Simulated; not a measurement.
# Ti (Titanium) (100): surface energy and levels, part 2 of 3

This session takes Ti (Titanium) and sets out to cut the (100) surface, relax it and get its surface energy and levels.

DFT r2SCAN, scalar-relativistic, plane waves, PAW.

## 4. The slab as cut, atoms at the bulk's places

The cell repeats along c, and a dipole correction in the vacuum removes the field between the copies.

Contents of input.yaml:

```yaml
crystal:
  lattice:
    - [2.9351862673, 0.0, 0.0]
    - [0.0, 4.6380487275, 0.0]
    - [0.0, 0.0, 28.5570446525]
  atoms:
    - { symbol: Ti, position: [0.0, 0.75, 0.2626322188] }
    - { symbol: Ti, position: [0.5, 0.25, 0.2923031915] }
    - { symbol: Ti, position: [0.5, 0.75, 0.3516451368] }
    - { symbol: Ti, position: [0.0, 0.25, 0.3813161094] }
    - { symbol: Ti, position: [0.0, 0.75, 0.4406580547] }
    - { symbol: Ti, position: [0.5, 0.25, 0.4703290274] }
    - { symbol: Ti, position: [0.5, 0.75, 0.5296709726] }
    - { symbol: Ti, position: [0.0, 0.25, 0.5593419453] }
    - { symbol: Ti, position: [0.0, 0.75, 0.6186838906] }
    - { symbol: Ti, position: [0.5, 0.25, 0.6483548632] }
    - { symbol: Ti, position: [0.5, 0.75, 0.7076968085] }
    - { symbol: Ti, position: [0.0, 0.25, 0.7373677812] }
basis:
  ecutwfc: 500
kpoints:
  mp_grid: { grid: [12, 8, 1] }
hamiltonian:
  xc: r2scan
scf:
  occupations: { method: gaussian, width: 0.1 }
output:
  forces: true
  stress: true
  eigenvalues: true
  write_density: true
  write_potential: true
  elf: true
  volumetric_format: npy
efield:
  axis: 3
  dipole_correction: true
```

Command:

```sh
$ dft run input.yaml --threads 2 --pin off --max-ram 5120MiB --backend cpu --events-out ev --progress --plain --runs-dir out
```

Log:

```text
Warning: RAYON_NUM_THREADS=2 ignored (pool sized by the plan → 2); use --threads N
Engine: dft, x86_64-unknown-linux-gnu
Pseudopotentials: kind: paw
Pseudopotential: Ti, paw, valence charge 12, recommended cutoff 500 eV (meta_gga), Ti.paw
Functional definition: r2SCAN
  parameter k0 = 0.174
  parameter k1 = 0.065
  parameter a1 = 4.9479
  exchange = r2scan_x(k0 = k0, k1 = k1, a1 = a1)
  correlation = r2scan_c
Crystal: 12 atoms, lattice volume = 388.762 Å³
Basis set: ecut = 500 eV, 9859 PW (Γ), exchange–correlation on 96×144×864 points (64 copies of the dense FFT grid, shifted against one another)
Bands: 87, of which v1, the nominal top of the filled ones, is band 72 counted from 1 (71 counted from 0)
Symmetry: 4 space group operations
k-points: 35 of 96
Non-local potential: Ti, projectors of the file, l = 0: 3, l = 1: 2, l = 2: 3, l = 3: 1
PAW form: soft (Blöchl's): semilocal exchange-correlation on the pseudo side does not see the compensation charge
PAW frozen core: Ti, regenerated for the run's functional (the file was generated under x = pbe(κ = 0.804, μ = 0.2195149727645171), c = pbe(β = 0.06672455060314922))
PAW one-centre angular grid: Ti, 590 points (default); XC on 160 Gauss nodes
Initial density: superposition of atomic densities (neutral atoms: chi_scale 0, normalization atom), corrected by the library's trained network
Initial wavefunctions: pseudopotential atomic-orbital guess
Functional: x = r2scan, c = r2scan; τ floored in thin density (d = 2e-4 eV/Å³)
SCF iter   1: F=—  HF=-30048.395188 eV  |F-HF|=—  |Δ(HF+E_count)|=         —  Δρ=1.29e-2  dr2=9.04e-1  dr2_τ=9.66e-2  ethr=1.77e-3  p=0.000 e·Å  D=2.23e-13 V/Å  ΔV_dip=-0.00 eV  dr2_dipole=6.97e-7  V_vac-E_F(+/−)=3.58/3.57 eV  ⟨swp⟩=9.7  Hψ=14299  notcnv=0
efield: sawtooth ramp at fractional position 0.9500 (placed from the atoms, in the widest stretch of the axis that holds none; the zero of the levels goes with the place), width 0.1000; the density the first Hamiltonian is built on has a dipole p = 0.000 e·Å; the dipole correction subtracts the counter field D = 2.23e-13 V/Å, which shifts the + side's vacuum level by -0.00 eV against the − side's; the planar-averaged density in the ramp window peaks in size at 7.9e-5 e/Å³
preconditioner: auto → LDOS  [metal: Δε(μ)=0.005 eV  Ē_g=2.477 eV  σ=0.100 eV  W_gap=0.03  n_scr=68 (ndim 8)  ℏωp=13.0 eV  f_vac=0.408  D(μ)=16.35/eV (n_scr^D=142)  β→1.0]
SCF iter   2: F=—  HF=-30048.667629 eV  |F-HF|=—  |Δ(HF+E_count)|=   2.72e-1  Δρ=9.28e-3  dr2=2.54e-1  dr2_τ=2.54e-2  ethr=6.28e-4  p=-0.000 e·Å  D=-8.45e-6 V/Å  ΔV_dip=0.00 eV  dr2_dipole=5.32e-8  V_vac-E_F(+/−)=3.75/3.75 eV  ⟨swp⟩=3.2  Hψ=7024  notcnv=0  defer=101
SCF iter   3: F=—  HF=-30048.630528 eV  |F-HF|=—  |Δ(HF+E_count)|=   3.71e-2  Δρ=2.02e-3  dr2=4.15e-2  dr2_τ=6.27e-4  ethr=1.76e-4  p=-0.000 e·Å  D=-9.42e-6 V/Å  ΔV_dip=0.00 eV  dr2_dipole=2.56e-8  V_vac-E_F(+/−)=3.72/3.72 eV  ⟨swp⟩=2.8  Hψ=5935  notcnv=0  defer=101
SCF iter   4: F=—  HF=-30048.632318 eV  |F-HF|=—  |Δ(HF+E_count)|=   1.79e-3  Δρ=6.73e-4  dr2=2.36e-3  dr2_τ=2.49e-4  ethr=2.88e-5  p=-0.000 e·Å  D=-3.83e-6 V/Å  ΔV_dip=0.00 eV  dr2_dipole=2.86e-9  V_vac-E_F(+/−)=3.77/3.77 eV  ⟨swp⟩=2.1  Hψ=3936  notcnv=0  defer=101
SCF iter   5: F=—  HF=-30048.632377 eV  |F-HF|=—  |Δ(HF+E_count)|=   5.93e-5  Δρ=2.67e-4  dr2=6.04e-4  dr2_τ=1.89e-5  ethr=1.64e-6  p=-0.000 e·Å  D=-2.89e-6 V/Å  ΔV_dip=0.00 eV  dr2_dipole=6.92e-9  V_vac-E_F(+/−)=3.78/3.78 eV  ⟨swp⟩=2.5  Hψ=4028  notcnv=0  defer=101
SCF iter   6: F=—  HF=-30048.632533 eV  |F-HF|=—  |Δ(HF+E_count)|=   1.57e-4  Δρ=1.36e-4  dr2=2.12e-4  dr2_τ=1.56e-6  ethr=4.20e-7  p=-0.000 e·Å  D=-2.04e-6 V/Å  ΔV_dip=0.00 eV  dr2_dipole=1.37e-9  V_vac-E_F(+/−)=3.78/3.78 eV  ⟨swp⟩=2.0  Hψ=3567  notcnv=0  defer=101
SCF iter   7: F=—  HF=-30048.632601 eV  |F-HF|=—  |Δ(HF+E_count)|=   6.72e-5  Δρ=1.15e-4  dr2=1.18e-4  dr2_τ=3.81e-6  ethr=1.47e-7  p=-0.000 e·Å  D=-8.37e-7 V/Å  ΔV_dip=0.00 eV  dr2_dipole=2.79e-10  V_vac-E_F(+/−)=3.79/3.79 eV  ⟨swp⟩=2.0  Hψ=3773  notcnv=0  defer=101
SCF iter   8: F=—  HF=-30048.632610 eV  |F-HF|=—  |Δ(HF+E_count)|=   8.94e-6  Δρ=5.27e-5  dr2=3.39e-5  dr2_τ=7.37e-7  ethr=8.22e-8  p=-0.000 e·Å  D=-1.78e-7 V/Å  ΔV_dip=0.00 eV  dr2_dipole=8.28e-13  V_vac-E_F(+/−)=3.79/3.79 eV  ⟨swp⟩=2.0  Hψ=3669  notcnv=0  defer=101
SCF iter   9: F=—  HF=-30048.632854 eV  |F-HF|=—  |Δ(HF+E_count)|=   2.45e-4  Δρ=2.28e-5  dr2=5.18e-6  dr2_τ=7.32e-8  ethr=2.36e-8  p=0.000 e·Å  D=3.55e-8 V/Å  ΔV_dip=-0.00 eV  dr2_dipole=4.84e-12  V_vac-E_F(+/−)=3.79/3.79 eV  ⟨swp⟩=2.0  Hψ=3678  notcnv=0  defer=101
SCF iter  10: F=—  HF=-30048.632856 eV  |F-HF|=—  |Δ(HF+E_count)|=   1.84e-6  Δρ=9.13e-6  dr2=3.71e-7  dr2_τ=1.69e-8  ethr=3.60e-9  p=0.000 e·Å  D=5.00e-8 V/Å  ΔV_dip=-0.00 eV  dr2_dipole=2.17e-12  V_vac-E_F(+/−)=3.79/3.79 eV  ⟨swp⟩=2.0  Hψ=3826  notcnv=0  defer=101
SCF iter  11: F=-30048.632857 eV  HF=-30048.632857 eV  |F-HF|=1.27e-8  |Δ(HF+E_count)|=   3.73e-7  Δρ=4.04e-6  dr2=9.65e-8  dr2_τ=3.45e-9  ethr=6.94e-11  p=0.000 e·Å  D=1.90e-8 V/Å  ΔV_dip=-0.00 eV  dr2_dipole=3.10e-13  V_vac-E_F(+/−)=3.79/3.79 eV  ⟨swp⟩=21.7  Hψ=23656  notcnv=0
SCF 1 converged in 11 iterations: F = -30048.632857 eV  dr2 = 9.65e-8
  Residual-converged pass: ⟨swp⟩=1.0  Hψ=3185  notcnv=0  max |occ|·‖R‖ = 7.1e-9 eV (tolerance 1.0e-8 eV)  dr2=9.65e-8  dr2_τ=3.45e-9  dr2_onsite=4.56e-9  max |Δocc| = 3.5e-11
WARN: The output density's exchange-correlation potential varies sharply where the density is thin. Do not read a vacuum level from v_tot or v_xc, or from such a field of the output density. On a cell that repeats whose density bears no net charge and no dipole along the vacuum's axis use v_es (v_loc + v_h of the components); under efield.dipole_correction with no amplitude use v_es + v_field, which holds any external_charges[].barrier, or the levels of the report's work_function block, which leave it out; under a non-zero efield.amplitude the vacuum is tilted and has no level; on a cell that repeats and bears such a dipole with no correction it is tilted too, and efield.dipole_correction with no amplitude gives each side of its ramp a level where efield: is served; in a cell that repeats whose density bears a net charge (total_charge, or a fill off its count) it is curved and has none; of a slab under crystal.periodic whose density bears no net charge use v_es, which has a level on each side, short of where the two are joined; of another it falls or rises all the way out and has none; of a slab beside external_charges read slab_vacuum_level instead, which it has where they leave it neutral. The grid or the basis barely resolves most such structure, and the values can differ between equally converged runs; as a rule a tighter scf.convergence.dr2_threshold does not remove it. Where the density itself ripples (under the LDA too) a higher basis.ecutwfc lessens it. The files hold the spikes' plane waves up to the density's cutoff. Files: v_tot_of_output_density and the like, and their columns of v_z.tsv (output.write_potential); v_xc_of_output_density and the like, and their columns of v_comp_z.tsv (output.write_potential_components). Measured: with its Gaussian average of σ = 0.25 Å subtracted twice, the exchange-correlation potential is over 0.1 eV at 4268 of the grid points where the equally averaged density (valence and model cores) is under 1e-3 e/Å³, and 1.49 eV at the most among them, at an averaged density of 1.1e-7 e/Å³. The input density's (outcome.potential() and, of a run that writes arrays, v_tot and v_xc) is over 0.1 eV, so measured, at 450 points of its own thin density, 0.269 eV at the most. See output.write_potential in the manual, Limitations
SCF converged after 11 iterations
Free energy (F): -30048.632857 eV
Harris-Foulkes:  -30048.632857 eV  (|F-HF|=1.27e-8)
Internal energy: -30048.549196 eV  (E = F + TS)
E sigma→0 (E₀):  -30048.591026 eV
Entropy (-TS):   -0.083660 eV (-6.972 meV/atom)
Fermi energy:    5.535849 eV
Dipole field:    D = 0.000001 V/Å  (p = 0.000001 e·Å, saw-weighted, corrected)
Work function:   Φ+ = 3.7898 eV   Φ− = 3.7898 eV
Levels:          The Fermi level and band energies are counted from a zero that moves with the ramp; work functions are not
--- Per-component energies (eV) ---
  E_band       = -3186.111934
  E_kinetic    = 3261.667108
  E_local      = -154084.226892  (includes V_loc(G=0)·N_el)
  E_nonlocal   = 91.090228
  E_hartree    = 75591.590518
  E_xc         = -1108.671310
  E_vxc        = -1585.582110  (∫ρ·V_xc dr)
  E_paw        = -12681.139742  (= ΣΔE_a)
  E_vpaw       = -2162.119874  (= ΣTr[D̂ρ^β])
  E_aug_tail   = 0.001064  (compensation charges beyond the density's cutoff)
  E_vtau       = 109.930963  (kinetic-family band-sum trace: ∫τ·v_τ [+ j·A + Jᵃ·Aᵃ] dr)
  E_efield     = 0.000000  (sawtooth field / dipole correction)
  E_vefield    = 0.000000  (∫n·V_field dr)
  E_ewald      = 58884.181316
  E_core_change = -3.041486  (= ΣΔE_core)
  E_smearing   = -0.083660  (= −TS)
  E_closure    = -0.000000  (closes the sum)
  Σ components = -30048.632857   (vs F -30048.632857, Δ=0.00e0)
--- Forces (eV/Å), atoms counted from 1 ---
  atom   1  Ti     0.00000000     0.00000000     0.26982961
  atom   2  Ti     0.00000000     0.00000000     0.16277925
  atom   3  Ti     0.00000000     0.00000000    -0.22956860
  atom   4  Ti     0.00000000     0.00000000    -0.09581111
  atom   5  Ti     0.00000000     0.00000000    -0.08740192
  atom   6  Ti     0.00000000     0.00000000    -0.04389919
  atom   7  Ti     0.00000000     0.00000000     0.04389730
  atom   8  Ti     0.00000000     0.00000000     0.08740221
  atom   9  Ti     0.00000000     0.00000000     0.09581298
  atom  10  Ti     0.00000000     0.00000000     0.22956858
  atom  11  Ti     0.00000000     0.00000000    -0.16277973
  atom  12  Ti     0.00000000     0.00000000    -0.26982972
  max |Σ_I F_I| component: 3.39e-7 eV/Å
--- Stress (GPa, compression-positive) ---
       -1.544319       0.000000       0.000000
        0.000000      -1.686954       0.000000
        0.000000       0.000000      -1.081106
  P = ⅓ Tr σ = -1.4375 GPa (-14.375 kbar)
--- Band table (eV; the first three rows and the last of 35) ---
  k-point 0: bands = ["-53.9353", "-53.9353", "-53.7401", "-53.7312", "-53.6746", "-53.6306", "-53.6152", "-53.6119", "-53.6068", "-53.6045", "-53.5624", "-53.5535", "-29.3403", "-29.3400", "-29.3002", "-29.2897", "-29.2293", "-29.1815", "-29.1038", "-29.0803", "-29.0053", "-28.9969", "-28.9497", "-28.8781", "-28.8629", "-28.8628", "-28.8522", "-28.7600", "-28.7499", "-28.7452", "-28.7438", "-28.7415", "-28.7236", "-28.6880", "-28.6562", "-28.6463", "-28.6456", "-28.6376", "-28.6368", "-28.6233", "-28.6132", "-28.5873", "-28.5872", "-28.5817", "-28.5477", "-28.5447", "-28.5410", "-28.5113", "-0.9573", "-0.4797", "0.2541", "1.1292", "1.9992", "2.6874", "2.7936", "3.1455", "3.3238", "3.5539", "3.6037", "3.6719", "3.7593", "3.9419", "4.3935", "4.7179", "4.7646", "4.8572", "4.9863", "5.1579", "5.5439", "5.6710", "5.7678", "5.9502", "6.1596", "6.2223", "6.2564", "6.2706", "6.3480", "6.4287", "6.4763", "6.4786", "6.5261", "6.5268", "6.6166", "6.6299", "6.7220", "6.7300", "6.7550"]
  k-point 1: bands = ["-53.9341", "-53.9341", "-53.7353", "-53.7269", "-53.6708", "-53.6291", "-53.6184", "-53.6158", "-53.6089", "-53.6053", "-53.5668", "-53.5563", "-29.3494", "-29.3491", "-29.2727", "-29.2637", "-29.2094", "-29.1722", "-29.1203", "-29.1197", "-28.9935", "-28.9545", "-28.9482", "-28.9029", "-28.8589", "-28.8587", "-28.8399", "-28.7820", "-28.7544", "-28.7401", "-28.7391", "-28.7194", "-28.7188", "-28.6841", "-28.6621", "-28.6477", "-28.6468", "-28.6458", "-28.6402", "-28.6205", "-28.6167", "-28.6085", "-28.5929", "-28.5872", "-28.5630", "-28.5465", "-28.5453", "-28.5158", "-0.8198", "-0.3478", "0.3750", "1.2296", "2.0587", "2.6523", "2.7186", "3.0812", "3.3441", "3.5157", "3.5319", "3.6873", "3.8961", "4.0115", "4.3172", "4.6057", "4.7426", "4.8464", "4.8943", "5.2053", "5.4722", "5.5927", "5.8271", "5.9664", "6.1845", "6.2438", "6.2526", "6.3091", "6.3427", "6.4049", "6.4071", "6.4080", "6.4990", "6.5188", "6.5838", "6.6107", "6.6274", "6.6281", "6.6710"]
  k-point 2: bands = ["-53.9313", "-53.9313", "-53.7218", "-53.7147", "-53.6598", "-53.6315", "-53.6295", "-53.6213", "-53.6124", "-53.6062", "-53.5787", "-53.5641", "-29.3622", "-29.3619", "-29.2048", "-29.2021", "-29.1671", "-29.1616", "-29.1367", "-29.1309", "-29.0488", "-28.9745", "-28.9034", "-28.8646", "-28.8484", "-28.8484", "-28.8243", "-28.8094", "-28.7432", "-28.7388", "-28.7265", "-28.7254", "-28.7087", "-28.6799", "-28.6760", "-28.6755", "-28.6720", "-28.6543", "-28.6438", "-28.6323", "-28.6241", "-28.6144", "-28.6050", "-28.6022", "-28.5891", "-28.5618", "-28.5513", "-28.5284", "-0.4193", "0.0366", "0.7264", "1.5191", "2.2314", "2.4048", "2.6338", "2.7859", "3.2438", "3.3146", "3.4452", "3.4704", "4.1883", "4.2100", "4.3535", "4.4945", "4.6870", "4.7617", "4.9863", "5.1762", "5.3135", "5.6776", "5.8837", "5.9111", "5.9716", "6.0535", "6.1112", "6.1494", "6.1671", "6.3126", "6.3399", "6.3751", "6.4848", "6.5040", "6.5101", "6.5460", "6.5505", "6.6022", "6.6533"]
  k-point 34: bands = ["-53.8883", "-53.8883", "-53.6362", "-53.6362", "-53.6177", "-53.6177", "-53.5855", "-53.5855", "-53.5782", "-53.5782", "-53.5684", "-53.5684", "-29.3010", "-29.3010", "-29.2707", "-29.2707", "-29.2232", "-29.2232", "-29.1926", "-29.1926", "-29.1524", "-29.1524", "-29.1278", "-29.1278", "-29.1180", "-29.1180", "-28.8702", "-28.8702", "-28.8288", "-28.8288", "-28.7906", "-28.7906", "-28.7772", "-28.7772", "-28.7359", "-28.7359", "-28.7168", "-28.7168", "-28.6978", "-28.6978", "-28.6908", "-28.6908", "-28.6651", "-28.6651", "-28.6496", "-28.6496", "-28.6438", "-28.6438", "2.9285", "2.9285", "2.9323", "2.9323", "3.1719", "3.1719", "3.1829", "3.1829", "3.4481", "3.4481", "3.7195", "3.7195", "4.6224", "4.6224", "4.7169", "4.7169", "4.7284", "4.7284", "4.8237", "4.8237", "4.8661", "4.8661", "5.2335", "5.2335", "5.4815", "5.4815", "5.7564", "5.7564", "5.9853", "5.9853", "6.1329", "6.1329", "6.4062", "6.4062", "6.7437", "6.7437", "7.1814", "7.1814", "7.2081"]
```

Run time: 81 s. Hardware: 2 threads of AMD EPYC 9R45 (Zen 5), shared host; peak memory 2.1 GiB.

From the log: work function 3.79 eV.

Plane-averaged electrostatic potential energy of an electron across the slab, counted from the Fermi level:

(z (Å), V (eV)): (1.59, 3.79), (2.12, 3.79), (2.64, 3.79), (3.17, 3.79), (3.70, 3.78), (4.23, 3.77), (4.76, 3.72), (5.29, 3.56), (5.82, 3.07), (6.35, 1.65), (6.87, -2.76), (7.40, -7.88), (7.93, -11.00), (8.20, -9.86), (8.73, -5.52), (9.25, -2.80), (9.78, -6.52), (10.31, -10.60), (10.84, -9.05), (11.37, -4.80), (11.90, -3.30), (12.43, -7.31), (12.96, -10.88), (13.49, -8.14), (14.01, -4.00), (14.54, -4.00), (15.07, -8.14), (15.60, -10.88), (16.13, -7.31), (16.66, -3.30), (17.19, -4.80), (17.72, -9.05), (18.24, -10.60), (18.77, -6.52), (19.30, -2.80), (19.83, -5.52), (20.36, -9.86), (20.62, -11.00), (21.15, -7.88), (21.68, -2.76), (22.21, 1.65), (22.74, 3.07), (23.27, 3.56), (23.80, 3.72), (24.33, 3.77), (24.86, 3.78), (25.38, 3.79), (25.91, 3.79), (26.44, 3.79), (26.97, 3.79)

Density in a lattice plane of the grid's cell (edges 2.94 and 28.56 Å, at 0.250 of the third edge), which holds Ti.

Ten even steps from ' ' (0.00 e/Å³) to '@' (10.04 e/Å³):
```
            
            
            
            
##--      --
            
    ++@@++  
            
%%==      ==
            
    ..--..  
==..      ..
            
    ==@@==  
            
            
            
            
            
            
```
Columns run along the first of these edges and rows up along the second, over one cell in 6 and 20 even steps from the bottom left corner. Atoms in the plane (fractional): Ti at (0.50, 0.29), Ti at (0.00, 0.38), Ti at (0.50, 0.47), Ti at (0.00, 0.56), Ti at (0.50, 0.65), Ti at (0.00, 0.74).

ELF in the same plane.

Values, 12 rows by 6 columns:
```
0.00 0.00 0.00 0.00 0.00 0.00
0.01 0.02 0.04 0.05 0.04 0.02
0.39 0.63 0.10 0.17 0.10 0.63
0.29 0.12 0.56 0.60 0.56 0.12
0.55 0.35 0.10 0.29 0.10 0.35
0.30 0.14 0.19 0.35 0.19 0.14
0.22 0.16 0.19 0.26 0.19 0.16
0.20 0.20 0.25 0.29 0.25 0.20
0.74 0.44 0.08 0.05 0.08 0.44
0.07 0.06 0.05 0.05 0.05 0.06
0.00 0.00 0.00 0.00 0.00 0.00
0.00 0.00 0.00 0.00 0.00 0.00
```
Columns run along the first of these edges and rows up along the second, over one cell in 6 and 12 even steps from the bottom left corner. Atoms in the plane (fractional): Ti at (0.50, 0.29), Ti at (0.00, 0.38), Ti at (0.50, 0.47), Ti at (0.00, 0.56), Ti at (0.50, 0.65), Ti at (0.00, 0.74).

Both are smooth fields of the valence electrons: close to the nuclei they are not physical.

Outside the cores ELF peaks at 0.79 between the atoms, 2.0 Å from Ti; 0.74 outside the outer layer, 1.9 Å from Ti.

(Part 2 of 3 ends here.)
